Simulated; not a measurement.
# O on a Si(100) slab cut from the P6_3/mmc phase: a line through an energy map, part 3 of 4

How does the energy of O on a Si(100) slab cut from the P6_3/mmc phase (8 atoms of substrate and one adsorbate in a 1 × 1 cell) vary with position of O9 along the second surface vector, from above Si7, at position of O9 along the first surface vector, from above Si7 = 0.333?

DFT PBE+D3(BJ), scalar-relativistic, plane waves, PAW. The steps go on from the part before.

**6. Point (2/6, 3/6) of the map's two axes**

input.yaml

```yaml
crystal:
  lattice:
    - [3.8155170162, 0.0, 0.0]
    - [0.0, 6.3129357571, 0.0]
    - [0.0, 0.0, 21.2318711493]
  atoms:
    - { symbol: Si, position: [0.0, 0.9369021391, 0.188396019] }
    - { symbol: Si, position: [0.0, 0.5630978609, 0.188396019] }
    - { symbol: Si, position: [0.5, 0.4369021391, 0.240272977] }
    - { symbol: Si, position: [0.5, 0.0630978609, 0.240272977] }
    - { symbol: Si, position: [0.5, 0.9332664458, 0.3446595289] }
    - { symbol: Si, position: [0.5, 0.5667335542, 0.3446595289] }
    - { symbol: Si, position: [0.0, 0.4266292824, 0.3877129383] }
    - { symbol: Si, position: [0.0, 0.0733707176, 0.3877129383] }
    - { symbol: O, position: [0.3333333333, 0.9266292824, 0.5290099526], spin: 2.0 }
basis:
  ecutwfc: 420
kpoints:
  mp_grid: { grid: [7, 4, 1] }
hamiltonian:
  xc: pbe
  pseudopotentials: { kind: paw, paw: { folder: soft_1 } }
  dispersion: d3bj
scf:
  occupations: { method: gaussian, width: 0.05 }
output:
  forces: true
  eigenvalues: true
  populations: true
magnetization:
  spin_polarized: true
efield:
  axis: 3
  dipole_correction: true
  ramp_width: 0.04
```

Launch:

```console
$ dft run input.yaml --threads 1 --pin off --max-ram 3072MiB --backend cpu --events-out ev --progress --plain --runs-dir out
```

Log:

```text
Warning: RAYON_NUM_THREADS=1 ignored (pool sized by the plan → 1); use --threads N
Engine: dft, x86_64-unknown-linux-gnu
Pseudopotentials: kind: paw
Pseudopotential: Si, paw, valence charge 4, recommended cutoff 420 eV (normal), <dir>
Pseudopotential: O, paw, valence charge 6, recommended cutoff 420 eV (normal), <dir>
Functional definition: PBE
  parameter kappa = 0.804
  parameter beta = 0.06672455060314922
  exchange = pbe_x(kappa = kappa, mu = beta*pi^2/3)
  correlation = pbe_c(beta = beta)
Crystal: 9 atoms, lattice volume = 511.414 Å³
Basis set: ecut = 420 eV, 10035 PW (Γ), exchange–correlation on 54×90×288 points (8 copies of the dense FFT grid, shifted against one another)
Bands: 29, of which v1, the nominal top of the filled ones, is band 19 counted from 1 (18 counted from 0)
Symmetry: 1 space group operations
k-points: 15 of 28 (time reversal used)
Non-local potential: Si, projectors of the file, l = 0: 2, l = 1: 2, l = 2: 1
Non-local potential: O, projectors of the file, l = 0: 2, l = 1: 2, l = 2: 1
PAW form: soft (Blöchl's): semilocal exchange-correlation on the pseudo side does not see the compensation charge
PAW one-centre angular grid: Si, 110 points (default); XC on 64 Gauss nodes
PAW one-centre angular grid: O, 110 points (default); XC on 64 Gauss nodes
Starting moments: Σ|m| = 2 μB on 1 of 9 sites
Initial wavefunctions: pseudopotential atomic-orbital guess
Functional: x = pbe(κ = 0.804, μ = 0.2195149727645171), c = pbe(β = 0.06672455060314922)
SCF iter   1: F=—  HF=-5649.101375 eV  |F-HF|=—  |Δ(HF+E_count)|=         —  Δρ=5.19e-2 (↑1.37e-2 ↓5.19e-2)  dr2=5.05e1  dr2_m=2.76e0  M=0.107 μB ∫|m|=0.424 μB  β_m=0.30  ethr=3.10e-3  p=-0.000 e·Å  D=-2.48e-8 V/Å  ΔV_dip=0.00 eV  dr2_dipole=1.90e1  V_vac-E_F(+/−)=6.91/6.91 eV  ⟨swp⟩=12.4  Hψ=6890  notcnv=0  defer=12
efield: sawtooth ramp at fractional position 0.8387 (placed from the atoms, in the widest stretch of the axis that holds none; the zero of the levels goes with the place), width 0.0400; the density the first Hamiltonian is built on has a dipole p = -0.000 e·Å; the dipole correction subtracts the counter field D = -2.48e-8 V/Å, which shifts the + side's vacuum level by +0.00 eV against the − side's; the planar-averaged density in the ramp window peaks in size at 6.0e-8 e/Å³
preconditioner: auto → Resta (q_TF=auto, 1.769 Å⁻¹)  ε∞=2.8  [insulator: Δε(μ)=0.048 eV  Ē_g=7.279 eV  σ=0.050 eV  W_gap=0.50  n_scr=38 (ndim 8)  ℏωp=9.9 eV  f_vac=0.536  D(μ)=4.74/eV (n_scr^D=18)  ε∞_Penn≈2.8  vacuum switching on, ρ_ref=3.8e-3 e/Å³]
spin=Collinear: Resta preconditioning applied to the charge; magnetization (m = ρ↑ − ρ↓) channel mixes plain (no charge-response kernel on spin).
SCF iter   2: F=—  HF=-5681.138520 eV  |F-HF|=—  |Δ(HF+E_count)|=    3.20e1  Δρ=8.70e-2 (↑8.70e-2 ↓4.67e-2)  dr2=4.70e2  dr2_m=2.05e0  M=0.011 μB ∫|m|=0.053 μB  β_m=0.30  ethr=3.10e-3  p=-1.334 e·Å  D=-4.72e-1 V/Å  ΔV_dip=10.02 eV  dr2_dipole=2.11e2  V_vac-E_F(+/−)=12.06/2.04 eV  ⟨swp⟩=7.7  Hψ=2981  notcnv=0  defer=104  κ⁻¹=1.0e0(r=1)
preconditioner: auto → LDOS  [metal: Δε(μ)=0.036 eV  Ē_g=8.244 eV  σ=0.050 eV  W_gap=0.38  n_scr=38 (ndim 8)  ℏωp=10.1 eV  f_vac=0.538  D(μ)=7.16/eV (n_scr^D=28)]
spin=Collinear: LDOS preconditioning applied to the charge; magnetization (m = ρ↑ − ρ↓) channel mixes plain (no charge-response kernel on spin).
SCF iter   3: F=—  HF=-5650.179049 eV  |F-HF|=—  |Δ(HF+E_count)|=    3.10e1  Δρ=4.57e-2 (↑3.20e-2 ↓4.57e-2)  dr2=1.17e2  dr2_m=2.72e-1  M=1.714 μB ∫|m|=1.793 μB  β_m=1.00  ethr=3.10e-3  p=-0.477 e·Å  D=-1.69e-1 V/Å  ΔV_dip=3.58 eV  dr2_dipole=4.40e1  V_vac-E_F(+/−)=8.14/4.55 eV  ⟨swp⟩=4.7  Hψ=2332  notcnv=0  defer=112  κ⁻¹=5.4e-3(r=2)
SCF iter   4: F=—  HF=-5647.046366 eV  |F-HF|=—  |Δ(HF+E_count)|=    3.13e0  Δρ=2.11e-2 (↑8.42e-3 ↓2.11e-2)  dr2=9.21e0  dr2_m=2.95e-1  M=0.958 μB ∫|m|=1.162 μB  β_m=0.30  ethr=3.10e-3  p=-0.189 e·Å  D=-6.67e-2 V/Å  ΔV_dip=1.42 eV  dr2_dipole=2.91e0  V_vac-E_F(+/−)=7.33/5.92 eV  ⟨swp⟩=4.0  Hψ=2140  notcnv=0  defer=92  κ⁻¹=3.2e-4(r=3)
SCF iter   5: F=—  HF=-5646.732587 eV  |F-HF|=—  |Δ(HF+E_count)|=   3.14e-1  Δρ=1.09e-2 (↑6.64e-3 ↓1.09e-2)  dr2=3.89e0  dr2_m=7.69e-2  M=1.285 μB ∫|m|=1.424 μB  β_m=1.00  ethr=3.10e-3  p=-0.235 e·Å  D=-8.32e-2 V/Å  ΔV_dip=1.77 eV  dr2_dipole=1.60e0  V_vac-E_F(+/−)=7.29/5.53 eV  ⟨swp⟩=1.7  Hψ=1173  notcnv=0  defer=81  κ⁻¹=7.3e-5(r=4)
SCF iter   6: F=—  HF=-5646.801196 eV  |F-HF|=—  |Δ(HF+E_count)|=   6.86e-2  Δρ=2.99e-2 (↑6.36e-3 ↓2.99e-2)  dr2=1.03e1  dr2_m=1.48e0  M=2.533 μB ∫|m|=2.711 μB  β_m=1.00  ethr=3.10e-3  p=-0.355 e·Å  D=-1.26e-1 V/Å  ΔV_dip=2.67 eV  dr2_dipole=3.63e0  V_vac-E_F(+/−)=7.32/4.65 eV  ⟨swp⟩=2.0  Hψ=1228  notcnv=0  defer=83  κ⁻¹=2.5e-5(r=5)
SCF iter   7: F=—  HF=-5646.876132 eV  |F-HF|=—  |Δ(HF+E_count)|=   7.49e-2  Δρ=1.94e-2 (↑9.37e-3 ↓1.94e-2)  dr2=1.47e1  dr2_m=1.27e-1  M=2.680 μB ∫|m|=2.987 μB  β_m=1.00  ethr=3.10e-3  p=-0.307 e·Å  D=-1.09e-1 V/Å  ΔV_dip=2.31 eV  dr2_dipole=5.06e0  V_vac-E_F(+/−)=6.85/4.54 eV  ⟨swp⟩=2.1  Hψ=1705  notcnv=0  defer=83  κ⁻¹=1.2e-5(r=6)
SCF iter   8: F=—  HF=-5646.899504 eV  |F-HF|=—  |Δ(HF+E_count)|=   2.34e-2  Δρ=1.47e-2 (↑1.33e-2 ↓1.47e-2)  dr2=1.44e1  dr2_m=3.01e-3  M=2.642 μB ∫|m|=3.002 μB  β_m=1.20  ethr=3.10e-3  p=-0.294 e·Å  D=-1.04e-1 V/Å  ΔV_dip=2.21 eV  dr2_dipole=5.02e0  V_vac-E_F(+/−)=6.75/4.54 eV  ⟨swp⟩=1.5  Hψ=972  notcnv=0  defer=83
Mixer restart at iter 8: flushing history
spin-set hold released at iteration 8 (site moments contracting): the magnetisation degrees of freedom join the quasi-Newton model from the next iteration; the mixer history was flushed
SCF iter   9: F=—  HF=-5646.387412 eV  |F-HF|=—  |Δ(HF+E_count)|=   5.12e-1  Δρ=1.16e-2 (↑1.16e-2 ↓8.35e-3)  dr2=1.28e0  dr2_m=3.52e-1  M=2.054 μB ∫|m|=2.316 μB  β_m=0.37  ethr=3.10e-3  p=-0.239 e·Å  D=-8.44e-2 V/Å  ΔV_dip=1.79 eV  dr2_dipole=3.77e-1  V_vac-E_F(+/−)=6.55/4.76 eV  ⟨swp⟩=1.9  Hψ=924  notcnv=0  defer=83
density mixer auto → msr1: a metal under ldos (density of states about μ 1.00 of a free-electron gas's, 38 screened modes)
[... 34 lines left out ...]
Mixer restart at iter 43: flushing history
iteration 43: the SCF's residuals had fallen too slowly under its mixing. It goes on by minimising its free energy, and can end on another state than longer mixing would; under `scf.algorithm: density_mixing` no SCF does so, but by `scf.convergence.dm_fallback`
SCF iter  44: F=—  HF=-5646.891458 eV  |F-HF|=—  |Δ(HF+E_count)|=   7.17e-5  Δρ=3.36e-5 (↑2.30e-5 ↓3.36e-5)  dr2=2.65e-5  dr2_m=2.68e-6  M=1.569 μB ∫|m|=2.001 μB  ethr=6.96e-8  p=-0.300 e·Å  D=-1.06e-1 V/Å  ΔV_dip=2.25 eV  dr2_dipole=1.04e-5  V_vac-E_F(+/−)=6.95/4.70 eV  ⟨swp⟩=8.8  Hψ=7722  notcnv=0
SCF iter  45: F=—  HF=-5646.891502 eV  |F-HF|=—  |Δ(HF+E_count)|=   4.41e-5  Δρ=1.60e-5 (↑1.60e-5 ↓1.31e-5)  dr2=7.01e-6  dr2_m=6.08e-7  M=1.575 μB ∫|m|=1.995 μB  ethr=6.96e-8  p=-0.300 e·Å  D=-1.06e-1 V/Å  ΔV_dip=2.25 eV  dr2_dipole=1.97e-7  V_vac-E_F(+/−)=6.95/4.70 eV  ⟨swp⟩=6.1  Hψ=4647  notcnv=0
SCF iter  46: F=—  HF=-5646.891516 eV  |F-HF|=—  |Δ(HF+E_count)|=   1.42e-5  Δρ=1.56e-5 (↑1.28e-5 ↓1.56e-5)  dr2=5.83e-6  dr2_m=5.72e-7  M=1.575 μB ∫|m|=1.996 μB  ethr=1.84e-8  p=-0.300 e·Å  D=-1.06e-1 V/Å  ΔV_dip=2.25 eV  dr2_dipole=2.86e-6  V_vac-E_F(+/−)=6.95/4.70 eV  ⟨swp⟩=4.4  Hψ=3661  notcnv=0
SCF iter  47: F=—  HF=-5646.891538 eV  |F-HF|=—  |Δ(HF+E_count)|=   2.16e-5  Δρ=1.30e-5 (↑1.09e-5 ↓1.30e-5)  dr2=2.29e-6  dr2_m=4.21e-7  M=1.577 μB ∫|m|=1.998 μB  ethr=1.53e-8  p=-0.300 e·Å  D=-1.06e-1 V/Å  ΔV_dip=2.25 eV  dr2_dipole=7.81e-7  V_vac-E_F(+/−)=6.95/4.70 eV  ⟨swp⟩=4.3  Hψ=3837  notcnv=0
SCF iter  48: F=—  HF=-5646.891541 eV  |F-HF|=—  |Δ(HF+E_count)|=   3.01e-6  Δρ=3.71e-6 (↑2.93e-6 ↓3.71e-6)  dr2=2.76e-7  dr2_m=2.56e-8  M=1.578 μB ∫|m|=1.999 μB  ethr=6.03e-9  p=-0.300 e·Å  D=-1.06e-1 V/Å  ΔV_dip=2.25 eV  dr2_dipole=4.91e-9  V_vac-E_F(+/−)=6.95/4.70 eV  ⟨swp⟩=4.3  Hψ=3578  notcnv=0
SCF iter  49: F=—  HF=-5646.891541 eV  |F-HF|=—  |Δ(HF+E_count)|=   2.31e-7  Δρ=3.77e-6 (↑1.42e-6 ↓3.77e-6)  dr2=5.47e-7  dr2_m=1.78e-8  M=1.578 μB ∫|m|=1.999 μB  ethr=7.27e-10  p=-0.300 e·Å  D=-1.06e-1 V/Å  ΔV_dip=2.25 eV  dr2_dipole=2.99e-7  V_vac-E_F(+/−)=6.95/4.70 eV  ⟨swp⟩=1.5  Hψ=2843  notcnv=0
SCF iter  50: F=—  HF=-5646.891541 eV  |F-HF|=—  |Δ(HF+E_count)|=   3.33e-8  Δρ=2.04e-6 (↑6.52e-7 ↓2.04e-6)  dr2=6.65e-8  dr2_m=6.62e-9  M=1.578 μB ∫|m|=1.999 μB  ethr=2.63e-10  p=-0.300 e·Å  D=-1.06e-1 V/Å  ΔV_dip=2.25 eV  dr2_dipole=2.49e-8  V_vac-E_F(+/−)=6.95/4.70 eV  ⟨swp⟩=3.5  Hψ=3311  notcnv=0
SCF iter  51: F=-5646.891541 eV  HF=-5646.891541 eV  |F-HF|=1.88e-8  |Δ(HF+E_count)|=   6.02e-9  Δρ=9.16e-7 (↑4.42e-7 ↓9.16e-7)  dr2=1.55e-8  dr2_m=1.10e-9  M=1.578 μB ∫|m|=1.999 μB  ethr=1.75e-10  p=-0.300 e·Å  D=-1.06e-1 V/Å  ΔV_dip=2.25 eV  dr2_dipole=5.43e-9  V_vac-E_F(+/−)=6.95/4.70 eV  ⟨swp⟩=3.1  Hψ=2772  notcnv=0
SCF iter  52: F=-5646.891541 eV  HF=-5646.891541 eV  |F-HF|=1.88e-8  |Δ(HF+E_count)|=  1.82e-12  Δρ=9.17e-7 (↑4.42e-7 ↓9.17e-7)  dr2=1.55e-8  dr2_m=1.10e-9  M=1.578 μB ∫|m|=1.999 μB  ethr=4.07e-11  p=-0.300 e·Å  D=-1.06e-1 V/Å  ΔV_dip=2.25 eV  dr2_dipole=5.44e-9  V_vac-E_F(+/−)=6.95/4.70 eV  ⟨swp⟩=2.2  Hψ=2844  notcnv=0
SCF 1 converged in 52 iterations: F = -5646.891541 eV  dr2 = 1.55e-8
at 2 of the mixer's solves, the last at iteration 34, it left a direction of its history that read negative out of its fit and stepped the other way along it
SCF converged after 52 iterations
Stability not told: the lowest value that the SCF's own minimisation read on its close, 7.9e-2 (residual 4.8e-3), is positive but too near zero to vouch for directions that it does not look along, and a probe of this close did not settle it: no lower mode is shown, and none is ruled out
Magnetization: 1.5784 μB (19.7892 up, 18.2108 down)
Absolute magnetization: 1.9997 μB (∫|ρ↑−ρ↓|, with the PAW one-centre terms)
Spin contamination: 0.2218 ħ² per cell (⟨S²⟩ above its minimum at these occupations)
Per-site moments (μB) at R_I (Å): [(-0.028175551815171042, 0.9662894392582477), (-0.006981334120379575, 0.9662894392582477), (-0.0012873341365972457, 0.9662894392582477), (-0.006370355085350441, 0.9662894392582477), (-0.004788578937465635, 0.9458234923736633), (-0.002157638527721956, 0.9458234923736633), (0.0027325266587125206, 0.9199156829064458), (-0.012638649739647012, 0.9199156829064458), (1.7303259124850043, 1.3973789540554562)]
Free energy (F): -5646.891541 eV
Harris-Foulkes:  -5646.891541 eV  (|F-HF|=1.88e-8)
Internal energy: -5646.887782 eV  (E = F + TS)
E sigma→0 (E₀):  -5646.889661 eV
Entropy (-TS):   -0.003759 eV (-0.418 meV/atom)
Fermi energy:    -1.919682 eV
Dipole field:    D = -0.106124 V/Å  (p = -0.299932 e·Å, saw-weighted, corrected)
Work function:   Φ+ = 6.9549 eV   Φ− = 4.7017 eV
Levels:          The Fermi level and band energies are counted from a zero that moves with the ramp; work functions are not
--- Per-component energies (eV) ---
  E_band       = -268.216015
  E_kinetic    = 477.681575
  E_local      = -7787.064581  (includes V_loc(G=0)·N_el)
  E_nonlocal   = 236.514744
  E_hartree    = 3661.333464
  E_xc         = -515.371067
  E_vxc        = -462.239583  (∫ρ·V_xc dr)
  E_paw        = -4252.791728  (= ΣΔE_a)
  E_vpaw       = -53.175629  (= ΣTr[D̂ρ^β])
  E_aug_tail   = 0.001017  (compensation charges beyond the density's cutoff)
  E_efield     = 0.015915  (sawtooth field / dipole correction)
  E_vefield    = -2.600635  (∫n·V_field dr)
  E_ewald      = 2534.940387
  E_disp       = -2.147507  (pairwise vdW)
  E_smearing   = -0.003759  (= −TS)
  E_closure    = -0.000000  (closes the sum)
  Σ components = -5646.891541   (vs F -5646.891541, Δ=0.00e0)
--- Forces (eV/Å), atoms counted from 1 ---
  atom   1  Si     0.00988376    -0.76335694     0.58670543
  atom   2  Si    -0.00130291     0.77367749     0.61644425
  atom   3  Si    -0.00082931    -0.01536900    -0.63042081
  atom   4  Si     0.00949665     0.00202145    -0.58476412
  atom   5  Si    -0.02311428    -0.00616354     0.06804158
  atom   6  Si     0.00174570    -0.02414757     0.08458616
  atom   7  Si    -0.00089521     0.11374768     0.01564208
  atom   8  Si     0.11182250    -0.17909600     0.33415524
  atom   9  O     -0.10680399     0.09868346    -0.49037742
  max |Σ_I F_I| component: 1.24e-5 eV/Å
--- Band table (eV; the first three rows and the last of 30) ---
  k-point 0 ↑: bands = ["-19.5747", "-13.5885", "-12.2709", "-11.2183", "-9.8208", "-9.1794", "-8.7576", "-6.1906", "-5.7175", "-5.4173", "-4.8160", "-4.5852", "-4.3471", "-3.6703", "-3.5946", "-3.0518", "-2.9571", "-2.7689", "-2.0319", "-1.7308", "-1.5437", "-0.6629", "-0.2041", "0.3357", "1.1503", "1.1581", "1.2070", "1.3480", "1.5294"]
  k-point 1 ↑: bands = ["-19.5747", "-13.3861", "-12.0774", "-11.8870", "-10.6137", "-8.3567", "-7.8493", "-6.3804", "-5.6207", "-5.4198", "-4.8107", "-4.4210", "-4.0413", "-3.9118", "-3.5806", "-3.4382", "-3.3128", "-2.9020", "-2.3770", "-2.0074", "-1.4671", "-0.5096", "-0.2645", "-0.1351", "0.4796", "1.0318", "1.2844", "1.6539", "2.0724"]
  k-point 2 ↑: bands = ["-19.5747", "-12.8365", "-12.7468", "-11.5560", "-11.4442", "-7.4945", "-7.3678", "-5.9624", "-5.9369", "-5.4261", "-4.8113", "-4.2696", "-4.2157", "-3.9959", "-3.9084", "-3.6475", "-3.0102", "-2.9717", "-2.9580", "-2.7739", "-1.1268", "-0.7187", "-0.0073", "0.1402", "0.3181", "0.6175", "1.2413", "1.3590", "2.5545"]
  k-point 14 ↓: bands = ["-16.5125", "-11.9464", "-10.7750", "-10.5906", "-10.3352", "-9.0170", "-8.6060", "-8.3879", "-7.3671", "-5.7352", "-5.5131", "-4.9186", "-4.5519", "-4.0733", "-3.9898", "-2.8984", "-2.6117", "-2.4260", "-2.1453", "-1.7166", "-1.3791", "-0.9400", "0.1442", "0.7654", "0.9337", "1.5110", "1.6051", "2.0394", "2.0961"]
--- Löwdin populations: 9 sites ---
  site symbol       q [e]    m [muB]
     0     Si      3.9820    -0.0865
     1     Si      3.9764    -0.0180
     2     Si      3.9266    -0.0039
     3     Si      3.9299    -0.0107
     4     Si      3.9111    -0.0072
     5     Si      3.9169    -0.0067
     6     Si      3.8989     0.0102
     7     Si      3.8458    -0.0667
     8      O      6.1798     1.7723
  spilling = 0.011382 (of n_electrons = 38.000000)
```

Run time: 3.8 min. Hardware: 1 thread of Intel Xeon 6975P-C (Granite Rapids), shared host; peak memory 1.2 GiB.

Read from this run: work function 6.95 eV (top face), 4.70 eV (bottom face); dipole along +c -0.300 e·Å per cell.

**7. Grid point (2/6, 4/6) of the map's two axes**

Changes to input.yaml since step 6:

```diff
@@ -14,3 +14,3 @@
     - { symbol: Si, position: [0.0, 0.0733707176, 0.3877129383] }
-    - { symbol: O, position: [0.3333333333, 0.9266292824, 0.5290099526], spin: 2.0 }
+    - { symbol: O, position: [0.3333333333, 1.093295949, 0.5290099526], spin: 2.0 }
 basis:
```

Launch:

```console
$ dft run input.yaml --threads 1 --pin off --max-ram 3072MiB --backend cpu --events-out ev --progress --plain --runs-dir out
```

Log:

```text
[... 77 lines left out ...]
SCF 1 converged in 48 iterations: F = -5646.950526 eV  dr2 = 2.38e-8
at 5 of the mixer's solves, the last at iteration 36, it left a direction of its history that read negative out of its fit and stepped the other way along it
SCF converged after 48 iterations
Magnetization: 1.6363 μB (19.8182 up, 18.1818 down)
Absolute magnetization: 2.0476 μB (∫|ρ↑−ρ↓|, with the PAW one-centre terms)
Spin contamination: 0.2163 ħ² per cell (⟨S²⟩ above its minimum at these occupations)
Per-site moments (μB) at R_I (Å): [(-0.014413323493836708, 0.9662894392582477), (-0.017091944918266693, 0.9662894392582477), (0.0010976326804644889, 0.9662894392582477), (-0.005949061894278305, 0.9662894392582477), (-0.001337337098738608, 0.9458234923736633), (-0.002476010528585196, 0.9458234923736633), (0.02160461155821828, 0.9199156829064458), (-0.016022577933278954, 0.9199156829064458), (1.7084482797010974, 1.3451166928136886)]
Free energy (F): -5646.950526 eV
Harris-Foulkes:  -5646.950526 eV  (|F-HF|=3.87e-10)
Internal energy: -5646.945101 eV  (E = F + TS)
E sigma→0 (E₀):  -5646.947814 eV
Entropy (-TS):   -0.005424 eV (-0.603 meV/atom)
Fermi energy:    -1.921453 eV
Dipole field:    D = -0.105742 V/Å  (p = -0.298854 e·Å, saw-weighted, corrected)
Work function:   Φ+ = 6.9433 eV   Φ− = 4.6982 eV
Levels:          The Fermi level and band energies are counted from a zero that moves with the ramp; work functions are not
--- Per-component energies (eV) ---
  E_band       = -268.746021
  E_kinetic    = 477.688226
  E_local      = -7796.590845  (includes V_loc(G=0)·N_el)
  E_nonlocal   = 236.499108
  E_hartree    = 3665.852883
  E_xc         = -515.429140
  E_vxc        = -462.315846  (∫ρ·V_xc dr)
  E_paw        = -4252.765615  (= ΣΔE_a)
  E_vpaw       = -53.145521  (= ΣTr[D̂ρ^β])
  E_aug_tail   = 0.001015  (compensation charges beyond the density's cutoff)
  E_efield     = 0.015801  (sawtooth field / dipole correction)
  E_vefield    = -2.591403  (∫n·V_field dr)
  E_ewald      = 2539.933575
  E_disp       = -2.150109  (pairwise vdW)
  E_smearing   = -0.005424  (= −TS)
  E_closure    = 0.000000  (closes the sum)
  Σ components = -5646.950526   (vs F -5646.950526, Δ=0.00e0)
--- Forces (eV/Å), atoms counted from 1 ---
  atom   1  Si     0.01381786    -0.72197138     0.58088576
  atom   2  Si     0.00124541     0.73548360     0.60677439
  atom   3  Si    -0.00253069    -0.02448489    -0.60700108
  atom   4  Si     0.00970981     0.00674431    -0.57718760
  atom   5  Si    -0.02949007    -0.03370331     0.04444788
  atom   6  Si     0.00037069     0.00298384     0.06076267
  atom   7  Si     0.00757552     0.07574398     0.04263415
  atom   8  Si     0.16645019    -0.04144458     0.47418084
  atom   9  O     -0.16715150     0.00064593    -0.62549553
  max |Σ_I F_I| component: 2.78e-6 eV/Å
--- Band table (eV; the first three rows and the last of 30) ---
  k-point 0 ↑: bands = ["-19.5270", "-13.6199", "-12.2944", "-11.2518", "-9.8482", "-9.2011", "-8.7787", "-6.2240", "-5.7447", "-5.3430", "-4.8956", "-4.6169", "-4.2922", "-3.6233", "-3.5797", "-3.1177", "-2.9932", "-2.7718", "-2.0536", "-1.7653", "-1.5447", "-0.7023", "-0.2162", "0.3139", "1.1243", "1.1355", "1.1711", "1.3127", "1.5108"]
  k-point 1 ↑: bands = ["-19.5270", "-13.4176", "-12.1006", "-11.9196", "-10.6376", "-8.3817", "-7.8732", "-6.4103", "-5.6500", "-5.3335", "-4.8732", "-4.4523", "-4.0305", "-3.8911", "-3.5430", "-3.4581", "-3.3475", "-2.9435", "-2.3982", "-2.0190", "-1.4830", "-0.5487", "-0.2733", "-0.1802", "0.4647", "0.9885", "1.2686", "1.6366", "2.0336"]
  k-point 2 ↑: bands = ["-19.5270", "-12.8658", "-12.7810", "-11.5769", "-11.4703", "-7.5167", "-7.3988", "-5.9941", "-5.9641", "-5.3243", "-4.8537", "-4.2996", "-4.2375", "-4.0255", "-3.9431", "-3.5909", "-3.0291", "-2.9853", "-2.9642", "-2.8038", "-1.1244", "-0.7617", "-0.0529", "0.1155", "0.2989", "0.5789", "1.2214", "1.3351", "2.5392"]
  k-point 14 ↓: bands = ["-16.4900", "-11.9704", "-10.7935", "-10.6142", "-10.3485", "-9.0394", "-8.6304", "-8.4050", "-7.3871", "-5.7586", "-5.5299", "-4.9421", "-4.5704", "-4.0942", "-4.0107", "-2.9269", "-2.6320", "-2.3967", "-2.1013", "-1.6654", "-1.4552", "-0.9194", "0.1316", "0.7708", "0.9079", "1.4873", "1.5926", "2.0173", "2.1389"]
--- Löwdin populations: 9 sites ---
  site symbol       q [e]    m [muB]
     0     Si      3.9835    -0.0387
     1     Si      3.9776    -0.0545
     2     Si      3.9267     0.0027
     3     Si      3.9295    -0.0123
     4     Si      3.9166     0.0020
     5     Si      3.9218    -0.0101
     6     Si      3.8843     0.0744
     7     Si      3.8416    -0.0837
     8      O      6.1855     1.7590
  spilling = 0.011389 (of n_electrons = 38.000000)
```

It took 83 s on 1 thread of Intel Xeon 6975P-C (Granite Rapids), shared host; peak memory 0.82 GiB.

From the log: work function 6.94 eV (top face), 4.70 eV (bottom face); dipole along +c -0.299 e·Å per cell.

(Continued in part 4 of 4.)
